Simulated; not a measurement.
# TiO2 (Baddeleyite): field gradients as cell or settings change, part 3 of 4

Aim: follow the field gradients at the nuclei of TiO2 (Baddeleyite) through further changes. The cell is a structure deposited in the COD. Its positions were relaxed in an earlier run. Planned: z stretched by -3 %, ions relaxed; z stretched by -2 %, ions relaxed; z stretched by -1 %, ions relaxed; z stretched by +1 %, ions relaxed.

DFT, PBE, plane-wave PAW, default files, scalar-relativistic, frozen cores. The steps go on from the part before.

**4. Z stretched by -1 %, ions relaxed**

Input file input.yaml:

```yaml
crystal:
  lattice:
    - [4.589, 0.0, 0.0]
    - [0.0, 4.849, 0.0]
    - [-0.7081993865, 0.0, 4.6359227184]
  atoms:
    - { symbol: Ti, position: [0.2789943995, 0.0465515612, 0.211222956] }
    - { symbol: Ti, position: [0.7210056005, 0.5465515612, 0.288777044] }
    - { symbol: Ti, position: [0.7210056005, 0.9534484388, 0.788777044] }
    - { symbol: Ti, position: [0.2789943995, 0.4534484388, 0.711222956] }
    - { symbol: O, position: [0.0855917885, 0.3732413161, 0.3028118077] }
    - { symbol: O, position: [0.9144082115, 0.8732413161, 0.1971881923] }
    - { symbol: O, position: [0.9144082115, 0.6267586839, 0.6971881923] }
    - { symbol: O, position: [0.0855917885, 0.1267586839, 0.8028118077] }
    - { symbol: O, position: [0.4338385078, 0.7639177051, 0.4895583137] }
    - { symbol: O, position: [0.5661614922, 0.2639177051, 0.0104416863] }
    - { symbol: O, position: [0.5661614922, 0.2360822949, 0.5104416863] }
    - { symbol: O, position: [0.4338385078, 0.7360822949, 0.9895583137] }
kpoints:
  mp_grid: { grid: [7, 6, 7] }
scf:
  occupations: { method: fermi_dirac, width: 0.02 }
hamiltonian:
  xc: pbe
  pseudopotentials: { kind: paw, frozen_core: stored }
output:
  forces: true
  stress: true
  populations: true
  efg: { quadrupole_moments_barn: { Ti: 0.247, O: -0.02558 } }
relax:
  f_tol: 0.02
  max_steps: 60
```

The run is started by

```console
> dft run input.yaml --threads 4 --pin off --max-ram 8192MiB --backend cpu --events-out ev --progress --plain --runs-dir out
```

What it wrote:

```text
Warning: output.stress: scf.convergence.dr2_threshold = 1e-7 eV (the SCF's general default) is looser than the 1.2e-9 eV advised for a printed stress (1e-10 eV for each atom of the cell: 12). What an SCF threshold leaves in a stress goes as its square root, and in the free energy as the threshold itself, and one threshold admits the most on a small cell: of the crystals measured, under no hybrid functional and no lock of the moments, on runs that ended without the residual-converged pass, on stresses that held no estimate of that error, the worst erred by over 100 MPa in a component at 1e-7 eV an atom and by under 5 at 1e-10. Every solve of this run answers to scf.convergence.dr2_threshold, and the tensor of one is reported: a single SCF on the reported geometry and on this run's grids (its basis.xc_grid and basis.ecutrho_ratio typed), with scf.convergence.dr2_threshold at 1.2e-9 eV or tighter, prints it and tightens no other solve. Else set scf.convergence.dr2_threshold to 1.2e-9 eV or tighter. The threshold is an SCF's pass mark: one that does not reach it within its budget of iterations ends unconverged, or closes short of it on a stop that the run arms, and scf.convergence.dr2_threshold's page says what that costs each kind of run
Warning: RAYON_NUM_THREADS=4 ignored (pool sized by the plan → 4); use --threads N
Engine: dft, x86_64-unknown-linux-gnu
Pseudopotentials: kind: paw
Pseudopotential: Ti, paw, valence charge 12, recommended cutoff 420 eV (normal), Ti.paw
Pseudopotential: O, paw, valence charge 6, recommended cutoff 420 eV (normal), O.paw
Functional definition: PBE
  parameter kappa = 0.804
  parameter beta = 0.06672455060314922
  exchange = pbe_x(kappa = kappa, mu = beta*pi^2/3)
  correlation = pbe_c(beta = beta)
Crystal: 12 atoms, lattice volume = 103.159 Å³
Basis set: ecut = 420 eV, 2001 PW (Γ), exchange–correlation on 64×72×64 points (8 copies of the dense FFT grid, shifted against one another)
Bands: 60, of which v1, the nominal top of the filled ones, is band 48 counted from 1 (47 counted from 0)
Symmetry: 4 space group operations
Space group: P21/c (ITA 14), of the structure as read, at distance tolerance 4.7e-5 Å
k-points: 100 of 294
Non-local potential: Ti, projectors of the file, l = 0: 3, l = 1: 2, l = 2: 3, l = 3: 1
Non-local potential: O, projectors of the file, l = 0: 2, l = 1: 2, l = 2: 1
PAW form: soft (Blöchl's): semilocal exchange-correlation on the pseudo side does not see the compensation charge
PAW one-centre angular grid: Ti, 590 points (default); XC on 64 Gauss nodes
PAW one-centre angular grid: O, 110 points (default); XC on 64 Gauss nodes
Initial density: superposition of atomic densities (neutral atoms: chi_scale 0, normalization atom), corrected by the library's trained network
Initial wavefunctions: pseudopotential atomic-orbital guess
Functional: x = pbe(κ = 0.804, μ = 0.2195149727645171), c = pbe(β = 0.06672455060314922)
SCF iter   1: F=—  HF=-14552.837212 eV  |F-HF|=—  |Δ(HF+E_count)|=         —  Δρ=7.42e-3  dr2=3.60e-2  ethr=1.77e-3  ⟨swp⟩=5.7  Hψ=22676  notcnv=0  defer=2
preconditioner: auto → Resta (q_TF=auto, 2.696 Å⁻¹)  ε∞=4.8  [insulator: Δε(μ)=2.379 eV  Ē_g=17.535 eV  σ=0.020 eV  W_gap=1.00  n_scr=28 (ndim 8)  ℏωp=34.3 eV  f_vac=0.000  D(μ)=0.00/eV (n_scr^D=0)  ε∞_Penn≈4.8]
SCF iter   2: F=—  HF=-14552.836534 eV  |F-HF|=—  |Δ(HF+E_count)|=   6.77e-4  Δρ=3.27e-3  dr2=4.93e-3  ethr=3.75e-5  ⟨swp⟩=2.0  Hψ=7486  notcnv=0  defer=614
SCF iter   3: F=—  HF=-14552.838390 eV  |F-HF|=—  |Δ(HF+E_count)|=   1.86e-3  Δρ=7.62e-4  dr2=2.64e-4  ethr=5.14e-6  ⟨swp⟩=2.0  Hψ=8357  notcnv=0  defer=614
SCF iter   4: F=—  HF=-14552.838562 eV  |F-HF|=—  |Δ(HF+E_count)|=   1.72e-4  Δρ=1.02e-4  dr2=1.23e-5  ethr=2.75e-7  ⟨swp⟩=2.1  Hψ=8925  notcnv=0  defer=614
iter 5 did not close the SCF: its close was put off for the readings that it lacked (scf_convergence_deferred on its scf_iter line)
SCF iter   5: F=-14552.838564 eV  HF=-14552.838566 eV  |F-HF|=1.25e-6  |Δ(HF+E_count)|=   3.11e-6  Δρ=5.34e-5  dr2=2.09e-6  ethr=1.28e-8  ⟨swp⟩=2.8  Hψ=9776  notcnv=0  defer=614
SCF iter   6: F=-14552.838565 eV  HF=-14552.838565 eV  |F-HF|=3.33e-8  |Δ(HF+E_count)|=   2.67e-7  Δρ=1.00e-5  dr2=9.52e-8  ethr=2.18e-9  ⟨swp⟩=2.0  Hψ=17901  notcnv=0
SCF 1 converged in 6 iterations: F = -14552.838565 eV  dr2 = 9.52e-8
relax step   1: F+E_penalty+E_count = -14552.83856528 eV  Δ(F+E_penalty+E_count) = +0.000e0 eV  max|allowed force component| = 9.402e-2 eV/Å  Δτ_max = 0.0000 Å  (6 SCF iters, dr2 threshold 1.00e-5 eV, accepted)
Initial density: handed on by an earlier stage of this run
Initial wavefunctions: those handed on with the density
iter 1 solved again at ethr=3.26e-7 eV; its pass at ethr=3.10e-3 eV (dr2=3.13e-4 eV) is discarded
SCF iter   1: F=—  HF=-14552.841170 eV  |F-HF|=—  |Δ(HF+E_count)|=         —  Δρ=7.01e-4  dr2=3.33e-4  ethr=3.26e-7  ⟨swp⟩=2.0  Hψ=16793  notcnv=0  defer=608
preconditioner: auto → Resta (q_TF=auto, 2.696 Å⁻¹)  ε∞=4.8  [insulator: Δε(μ)=2.431 eV  Ē_g=17.560 eV  σ=0.020 eV  W_gap=1.00  n_scr=28 (ndim 8)  ℏωp=34.3 eV  f_vac=0.000  D(μ)=0.00/eV (n_scr^D=0)  ε∞_Penn≈4.8]
SCF iter   2: F=—  HF=-14552.841190 eV  |F-HF|=—  |Δ(HF+E_count)|=   1.98e-5  Δρ=3.78e-4  dr2=9.82e-5  ethr=3.26e-7  ⟨swp⟩=2.0  Hψ=8329  notcnv=0  defer=608
SCF iter   3: F=—  HF=-14552.841179 eV  |F-HF|=—  |Δ(HF+E_count)|=   1.14e-5  Δρ=7.68e-5  dr2=4.72e-6  ethr=1.02e-7  ⟨swp⟩=2.0  Hψ=8045  notcnv=0  defer=608
iter 4 did not close the SCF: its close was put off for the readings that it lacked (scf_convergence_deferred on its scf_iter line)
SCF iter   4: F=-14552.841179 eV  HF=-14552.841179 eV  |F-HF|=1.11e-7  |Δ(HF+E_count)|=   2.22e-7  Δρ=1.77e-5  dr2=2.06e-7  ethr=4.92e-9  ⟨swp⟩=2.0  Hψ=7646  notcnv=0  defer=608
iter 5 did not close the SCF: its close was put off for the readings that it lacked (scf_convergence_deferred on its scf_iter line)
SCF iter   5: F=-14552.841179 eV  HF=-14552.841179 eV  |F-HF|=6.35e-9  |Δ(HF+E_count)|=   1.40e-7  Δρ=4.23e-6  dr2=1.35e-8  ethr=2.15e-10  ⟨swp⟩=2.0  Hψ=8253  notcnv=0  defer=608
SCF iter   6: F=-14552.841179 eV  HF=-14552.841179 eV  |F-HF|=6.91e-11  |Δ(HF+E_count)|=   9.94e-9  Δρ=1.38e-6  dr2=1.58e-9  ethr=1.40e-11  ⟨swp⟩=1.1  Hψ=14841  notcnv=0
SCF 2 converged in 6 iterations: F = -14552.841179 eV  dr2 = 1.58e-9
relax step   2: F+E_penalty+E_count = -14552.84117894 eV  Δ(F+E_penalty+E_count) = -2.614e-3 eV  max|allowed force component| = 5.860e-2 eV/Å  Δτ_max = 0.0085 Å  (6 SCF iters, dr2 threshold 5.53e-7 eV, accepted)
SCF iter   1: F=—  HF=-14552.843376 eV  |F-HF|=—  |Δ(HF+E_count)|=         —  Δρ=1.16e-3  dr2=9.45e-4  ethr=9.88e-6  ⟨swp⟩=2.1  Hψ=11506  notcnv=0  defer=607
preconditioner: auto → Resta (q_TF=auto, 2.696 Å⁻¹)  ε∞=4.8  [insulator: Δε(μ)=2.455 eV  Ē_g=17.551 eV  σ=0.020 eV  W_gap=1.00  n_scr=28 (ndim 8)  ℏωp=34.3 eV  f_vac=0.000  D(μ)=0.00/eV (n_scr^D=0)  ε∞_Penn≈4.8]
SCF iter   2: F=—  HF=-14552.843226 eV  |F-HF|=—  |Δ(HF+E_count)|=   1.50e-4  Δρ=6.64e-4  dr2=3.31e-4  ethr=9.84e-7  ⟨swp⟩=1.0  Hψ=6900  notcnv=0  defer=607
SCF iter   3: F=—  HF=-14552.843172 eV  |F-HF|=—  |Δ(HF+E_count)|=   5.39e-5  Δρ=1.15e-4  dr2=7.10e-6  ethr=3.44e-7  ⟨swp⟩=2.0  Hψ=8184  notcnv=0  defer=607
SCF iter   4: F=—  HF=-14552.843236 eV  |F-HF|=—  |Δ(HF+E_count)|=   6.45e-5  Δρ=3.09e-5  dr2=7.29e-7  ethr=7.40e-9  ⟨swp⟩=2.0  Hψ=7996  notcnv=0  defer=607
iter 5 did not close the SCF: its close was put off for the readings that it lacked (scf_convergence_deferred on its scf_iter line)
SCF iter   5: F=-14552.843237 eV  HF=-14552.843237 eV  |F-HF|=2.24e-8  |Δ(HF+E_count)|=   3.94e-7  Δρ=7.45e-6  dr2=3.54e-8  ethr=7.59e-10  ⟨swp⟩=2.0  Hψ=7922  notcnv=0  defer=607
SCF iter   6: F=-14552.843237 eV  HF=-14552.843237 eV  |F-HF|=1.76e-10  |Δ(HF+E_count)|=   2.90e-8  Δρ=2.26e-6  dr2=4.24e-9  ethr=3.69e-11  ⟨swp⟩=2.0  Hψ=20317  notcnv=0
SCF 3 converged in 6 iterations: F = -14552.843237 eV  dr2 = 4.24e-9
relax step   3: F+E_penalty+E_count = -14552.84323686 eV  Δ(F+E_penalty+E_count) = -2.058e-3 eV  max|allowed force component| = 3.860e-2 eV/Å  Δτ_max = 0.0146 Å  (6 SCF iters, accepted)
SCF iter   1: F=—  HF=-14552.843591 eV  |F-HF|=—  |Δ(HF+E_count)|=         —  Δρ=6.36e-4  dr2=3.60e-4  ethr=9.76e-7  ⟨swp⟩=2.1  Hψ=12705  notcnv=0  defer=605
preconditioner: auto → Resta (q_TF=auto, 2.696 Å⁻¹)  ε∞=4.8  [insulator: Δε(μ)=2.474 eV  Ē_g=17.549 eV  σ=0.020 eV  W_gap=1.00  n_scr=28 (ndim 8)  ℏωp=34.3 eV  f_vac=0.000  D(μ)=0.00/eV (n_scr^D=0)  ε∞_Penn≈4.8]
SCF iter   2: F=—  HF=-14552.843574 eV  |F-HF|=—  |Δ(HF+E_count)|=   1.67e-5  Δρ=3.34e-4  dr2=9.92e-5  ethr=3.75e-7  ⟨swp⟩=1.0  Hψ=6900  notcnv=0  defer=605
SCF iter   3: F=—  HF=-14552.843547 eV  |F-HF|=—  |Δ(HF+E_count)|=   2.79e-5  Δρ=5.45e-5  dr2=1.96e-6  ethr=1.03e-7  ⟨swp⟩=2.0  Hψ=8251  notcnv=0  defer=605
iter 4 did not close the SCF: its close was put off for the readings that it lacked (scf_convergence_deferred on its scf_iter line)
SCF iter   4: F=-14552.843547 eV  HF=-14552.843547 eV  |F-HF|=2.66e-8  |Δ(HF+E_count)|=   2.69e-8  Δρ=1.55e-5  dr2=1.54e-7  ethr=2.04e-9  ⟨swp⟩=2.0  Hψ=7720  notcnv=0  defer=605
iter 5 did not close the SCF: its close was put off for the readings that it lacked (scf_convergence_deferred on its scf_iter line)
SCF iter   5: F=-14552.843547 eV  HF=-14552.843547 eV  |F-HF|=2.31e-9  |Δ(HF+E_count)|=   5.24e-8  Δρ=2.94e-6  dr2=6.38e-9  ethr=1.60e-10  ⟨swp⟩=2.0  Hψ=8371  notcnv=0  defer=605
SCF iter   6: F=-14552.843547 eV  HF=-14552.843547 eV  |F-HF|=6.55e-11  |Δ(HF+E_count)|=   3.91e-9  Δρ=9.12e-7  dr2=6.08e-10  ethr=6.65e-12  ⟨swp⟩=1.0  Hψ=15010  notcnv=0
SCF 4 converged in 6 iterations: F = -14552.843547 eV  dr2 = 6.08e-10
relax step   4: F+E_penalty+E_count = -14552.84354662 eV  Δ(F+E_penalty+E_count) = -3.098e-4 eV  max|allowed force component| = 2.908e-2 eV/Å  Δτ_max = 0.0037 Å  (6 SCF iters, dr2 threshold 5.79e-7 eV, accepted)
SCF iter   1: F=—  HF=-14552.843662 eV  |F-HF|=—  |Δ(HF+E_count)|=         —  Δρ=3.16e-4  dr2=4.70e-5  ethr=9.65e-7  ⟨swp⟩=2.0  Hψ=11475  notcnv=0  defer=603
preconditioner: auto → Resta (q_TF=auto, 2.696 Å⁻¹)  ε∞=4.8  [insulator: Δε(μ)=2.481 eV  Ē_g=17.549 eV  σ=0.020 eV  W_gap=1.00  n_scr=28 (ndim 8)  ℏωp=34.3 eV  f_vac=0.000  D(μ)=0.00/eV (n_scr^D=0)  ε∞_Penn≈4.8]
SCF iter   2: F=—  HF=-14552.843717 eV  |F-HF|=—  |Δ(HF+E_count)|=   5.52e-5  Δρ=1.47e-4  dr2=8.24e-6  ethr=4.89e-8  ⟨swp⟩=2.0  Hψ=10038  notcnv=0  defer=603
SCF iter   3: F=—  HF=-14552.843717 eV  |F-HF|=—  |Δ(HF+E_count)|=   2.45e-7  Δρ=2.98e-5  dr2=4.05e-7  ethr=8.58e-9  ⟨swp⟩=2.1  Hψ=7895  notcnv=0  defer=603
iter 4 did not close the SCF: its close was put off for the readings that it lacked (scf_convergence_deferred on its scf_iter line)
SCF iter   4: F=-14552.843717 eV  HF=-14552.843717 eV  |F-HF|=6.82e-9  |Δ(HF+E_count)|=   9.02e-8  Δρ=4.90e-6  dr2=1.81e-8  ethr=4.22e-10  ⟨swp⟩=2.0  Hψ=7926  notcnv=0  defer=603
iter 5 did not close the SCF: its close was put off for the readings that it lacked (scf_convergence_deferred on its scf_iter line)
SCF iter   5: F=-14552.843717 eV  HF=-14552.843717 eV  |F-HF|=2.82e-10  |Δ(HF+E_count)|=   1.04e-8  Δρ=1.05e-6  dr2=8.91e-10  ethr=1.89e-11  ⟨swp⟩=2.0  Hψ=7923  notcnv=0  defer=603
SCF iter   6: F=-14552.843717 eV  HF=-14552.843717 eV  |F-HF|=1.46e-11  |Δ(HF+E_count)|=  4.86e-10  Δρ=2.98e-7  dr2=9.35e-11  ethr=1.00e-12  ⟨swp⟩=1.0  Hψ=16184  notcnv=0
SCF 5 converged in 6 iterations: F = -14552.843717 eV  dr2 = 9.35e-11
relax step   5: F+E_penalty+E_count = -14552.84371717 eV  Δ(F+E_penalty+E_count) = -1.705e-4 eV  max|allowed force component| = 1.861e-3 eV/Å  Δτ_max = 0.0018 Å  (6 SCF iters, accepted)
NSCF: frozen V_eff on 100 k-points
the band table was solved once a step of the walk had ended and its energy, with any forces and stress, was formed, with the checks that follow a solve (26482 applications of the Hamiltonian). They found nothing against the state; the energy, forces and stress were not computed again (output.eigenvalues in the input reference)
SCF converged after 6 iterations
Free energy (F): -14552.843717 eV
Harris-Foulkes:  -14552.843717 eV  (|F-HF|=1.46e-11)
Internal energy: -14552.843717 eV  (E = F + TS)
E sigma→0 (E₀):  -14552.843717 eV
Fermi energy:    13.462638 eV
--- Per-component energies (eV) ---
  E_band       = -475.176286
  E_kinetic    = 2527.129298
  E_local      = -5090.283267  (includes V_loc(G=0)·N_el)
  E_nonlocal   = 397.012049
  E_hartree    = 1954.888646
  E_xc         = -994.363373
  E_vxc        = -1260.578519  (∫ρ·V_xc dr)
  E_paw        = -5448.970870  (= ΣΔE_a)
  E_vpaw       = -958.253920  (= ΣTr[D̂ρ^β])
  E_aug_tail   = 0.020627  (compensation charges beyond the density's cutoff)
  E_ewald      = -7898.276827
  E_smearing   = -0.000000  (= −TS)
  E_closure    = -0.000000  (closes the sum)
  Σ components = -14552.843717   (vs F -14552.843717, Δ=0.00e0)
--- Forces (eV/Å), atoms counted from 1 ---
  atom   1  Ti    -0.00076369     0.00010233    -0.00106807
  atom   2  Ti     0.00076369     0.00010233     0.00106807
  atom   3  Ti     0.00076369    -0.00010233     0.00106807
  atom   4  Ti    -0.00076369    -0.00010233    -0.00106807
  atom   5  O     -0.00032950    -0.00082988    -0.00052501
  atom   6  O      0.00032950    -0.00082988     0.00052501
  atom   7  O      0.00032950     0.00082988     0.00052501
  atom   8  O     -0.00032950     0.00082988    -0.00052501
  atom   9  O      0.00186056     0.00137885     0.00039075
  atom  10  O     -0.00186056     0.00137885    -0.00039075
  atom  11  O     -0.00186056    -0.00137885    -0.00039075
  atom  12  O      0.00186056    -0.00137885     0.00039075
  max |Σ_I F_I| component: 0.00e0 eV/Å
--- Stress (GPa, compression-positive) ---
       29.812877      -0.000000       1.069350
       -0.000000      30.384697      -0.000000
        1.069350      -0.000000      31.656482
  P = ⅓ Tr σ = 30.6180 GPa (306.180 kbar)
--- PAW observables at the nuclei: V_zz in 10²¹ V/m², potentials from the cell's mean, atoms counted from 1 ---
  atom   1  Ti V_zz =    +4.478326   η = 0.7465   by run symmetry: allowed   C_q = +26.7465 MHz
            electrostatic potential = -2530.928211 V   contact ρ = none
  atom   2  Ti V_zz =    +4.478326   η = 0.7465   by run symmetry: allowed   C_q = +26.7465 MHz
            electrostatic potential = -2530.928211 V   contact ρ = none
  atom   3  Ti V_zz =    +4.478326   η = 0.7465   by run symmetry: allowed   C_q = +26.7465 MHz
            electrostatic potential = -2530.928211 V   contact ρ = none
  atom   4  Ti V_zz =    +4.478326   η = 0.7465   by run symmetry: allowed   C_q = +26.7465 MHz
            electrostatic potential = -2530.928211 V   contact ρ = none
  atom   5  O  V_zz =    -2.965816   η = 0.7756   by run symmetry: allowed   C_q = +1.8344 MHz
            electrostatic potential = -628.349625 V   contact ρ = none
  atom   6  O  V_zz =    -2.965816   η = 0.7756   by run symmetry: allowed   C_q = +1.8344 MHz
            electrostatic potential = -628.349625 V   contact ρ = none
  atom   7  O  V_zz =    -2.965816   η = 0.7756   by run symmetry: allowed   C_q = +1.8344 MHz
            electrostatic potential = -628.349625 V   contact ρ = none
  atom   8  O  V_zz =    -2.965816   η = 0.7756   by run symmetry: allowed   C_q = +1.8344 MHz
            electrostatic potential = -628.349625 V   contact ρ = none
  atom   9  O  V_zz =    -1.842525   η = 0.5748   by run symmetry: allowed   C_q = +1.1396 MHz
            electrostatic potential = -628.012219 V   contact ρ = none
  atom  10  O  V_zz =    -1.842525   η = 0.5748   by run symmetry: allowed   C_q = +1.1396 MHz
            electrostatic potential = -628.012219 V   contact ρ = none
  atom  11  O  V_zz =    -1.842525   η = 0.5748   by run symmetry: allowed   C_q = +1.1396 MHz
            electrostatic potential = -628.012219 V   contact ρ = none
  atom  12  O  V_zz =    -1.842525   η = 0.5748   by run symmetry: allowed   C_q = +1.1396 MHz
            electrostatic potential = -628.012219 V   contact ρ = none
--- Band table (eV; the first three rows and the last of 100) ---
  k-point 0: bands = ["-44.0876", "-44.0314", "-44.0214", "-44.0167", "-20.6766", "-20.6192", "-20.6056", "-20.4179", "-20.4161", "-20.3489", "-20.3204", "-20.2849", "-20.2662", "-20.2580", "-20.2062", "-20.1476", "-6.9245", "-5.1460", "-4.7433", "-4.5300", "-4.3020", "-4.2799", "-4.2504", "-4.1921", "5.9646", "6.2131", "6.6995", "6.8344", "7.0613", "7.2151", "8.0342", "8.2780", "8.4582", "8.7066", "8.7388", "9.4093", "9.5588", "10.0294", "10.1082", "10.2210", "10.2304", "10.7327", "11.1679", "11.2691", "11.4753", "11.9186", "12.0970", "12.2339", "14.8947", "15.1090", "15.3563", "15.5623", "15.7414", "16.3983", "16.4757", "16.4866", "16.4936", "17.2802", "17.3825", "17.4685"]
  k-point 1: bands = ["-44.0844", "-44.0324", "-44.0216", "-44.0188", "-20.6646", "-20.6109", "-20.5871", "-20.4508", "-20.3857", "-20.3734", "-20.3159", "-20.2971", "-20.2567", "-20.2520", "-20.2092", "-20.1693", "-6.8306", "-5.1135", "-4.8885", "-4.5419", "-4.2981", "-4.2803", "-4.2755", "-4.1686", "6.0613", "6.2009", "6.8939", "6.9820", "7.0536", "7.2792", "7.9777", "8.2903", "8.4028", "8.5077", "8.9933", "9.2413", "9.6428", "9.8290", "10.1136", "10.2096", "10.4576", "10.7968", "10.9737", "11.0613", "11.2454", "11.9312", "12.0650", "12.1739", "15.0057", "15.0958", "15.3400", "15.5184", "15.8190", "16.3869", "16.4469", "16.4745", "16.5943", "17.1148", "17.3454", "17.4429"]
  k-point 2: bands = ["-44.0754", "-44.0373", "-44.0223", "-44.0221", "-20.6296", "-20.5890", "-20.5406", "-20.4769", "-20.4361", "-20.3521", "-20.3201", "-20.3011", "-20.2498", "-20.2488", "-20.2234", "-20.2173", "-6.5634", "-5.2412", "-5.0213", "-4.6070", "-4.3221", "-4.3193", "-4.2374", "-4.1487", "6.2068", "6.2987", "7.0236", "7.2078", "7.4392", "7.6113", "7.8072", "8.2258", "8.3169", "8.5263", "9.1484", "9.1632", "9.2477", "9.9021", "10.0565", "10.0911", "10.5097", "10.5447", "10.7825", "10.8240", "10.8944", "11.9306", "12.0108", "12.0764", "15.0498", "15.2481", "15.2911", "15.3844", "16.0238", "16.3310", "16.4570", "16.4586", "16.7061", "16.9053", "17.3861", "17.4375"]
  k-point 99: bands = ["-44.0529", "-44.0529", "-44.0256", "-44.0256", "-20.6158", "-20.6158", "-20.5401", "-20.5401", "-20.3904", "-20.3904", "-20.3077", "-20.3077", "-20.2450", "-20.2450", "-20.2045", "-20.2045", "-5.7102", "-5.7102", "-4.7666", "-4.7666", "-4.5930", "-4.5930", "-4.1775", "-4.1775", "6.6072", "6.6072", "6.9929", "6.9929", "7.5534", "7.5534", "7.8388", "7.8388", "8.7012", "8.7012", "8.9364", "8.9364", "9.5476", "9.5476", "10.1115", "10.1115", "10.6836", "10.6836", "10.8956", "10.8956", "11.1583", "11.1583", "11.5318", "11.5318", "15.3258", "15.3258", "15.5470", "15.5470", "16.0614", "16.0614", "16.2792", "16.2792", "16.5336", "16.5336", "17.4098", "17.4098"]
--- Relaxed structure (5 steps of the walk, 5 accepted, 0 SCFs on fresh bases) ---
  F+E_penalty+E_count = -14552.84371717 eV   max|allowed force component| = 1.861e-3 eV/Å
  atoms:
    - { symbol: Ti, position: [0.27828769747458776, 0.04592410721512169, 0.2109576610511801] }
    - { symbol: Ti, position: [0.7217123025254122, 0.5459241072151217, 0.28904233894881987] }
    - { symbol: Ti, position: [0.7217123025254122, 0.9540758927848784, 0.7890423389488198] }
    - { symbol: Ti, position: [0.27828769747458776, 0.45407589278487837, 0.7109576610511801] }
    - { symbol: O, position: [0.08680372528557412, 0.3766246129609142, 0.29868979348015684] }
    - { symbol: O, position: [0.9131962747144254, 0.8766246129609142, 0.20131020651984308] }
    - { symbol: O, position: [0.9131962747144258, 0.6233753870390857, 0.7013102065198429] }
    - { symbol: O, position: [0.08680372528557415, 0.12337538703908582, 0.798689793480157] }
    - { symbol: O, position: [0.434044672226511, 0.7639883264526015, 0.490635249203996] }
    - { symbol: O, position: [0.5659553277734889, 0.26398832645260156, 0.009364750796003986] }
    - { symbol: O, position: [0.565955327773489, 0.23601167354739844, 0.509364750796004] }
    - { symbol: O, position: [0.43404467222651105, 0.7360116735473986, 0.9906352492039959] }
--- Löwdin populations: 12 sites ---
  site symbol       q [e]
     0     Ti     10.7171
     1     Ti     10.7171
     2     Ti     10.7171
     3     Ti     10.7171
     4      O      6.5889
     5      O      6.5889
     6      O      6.5889
     7      O      6.5889
     8      O      6.6162
     9      O      6.6162
    10      O      6.6162
    11      O      6.6162
  spilling = 0.003241 (of n_electrons = 96.000000)
```

Run time: 20 s. Hardware: 4 threads of Intel Xeon 6975P-C (Granite Rapids), shared host; peak memory 0.9 GiB.

The steps of the relaxation:

```tsv
step	energy change (eV)	largest force component (eV/Å)
1	0.0000	0.094
2	-0.0026	0.059
3	-0.0047	0.039
4	-0.0050	0.029
5	-0.0052	0.002
```

Largest displacement: 0.027 Å (atom 6 and its like, O); mean 0.012 Å.

At the end: gap on the mesh 2.48 eV, largest force 0.002 eV/Å, pressure 30.6 GPa.

What changed since step 2 (V_zz in 10²¹ V/m²):

```tsv
site	atoms	V_zz, step 2	V_zz, step 4	η, step 2	η, step 4
Ti	1, 2, 3, …	4.79	4.48	0.62	0.75
O5	5, 6, 7, …	-3.04	-2.97	0.77	0.78
O9	9, 10, 11, …	-2.18	-1.84	0.47	0.57
```

The sizes of the gradients above 0.15 moved by 7 % in the median, 16 % at the site that moves most (small gradients counted from 0.15; O9, -2.18 to -1.84). With rigid cores the core electrons don't respond to the crystal's field.

(Part 3 of 4 ends here.)
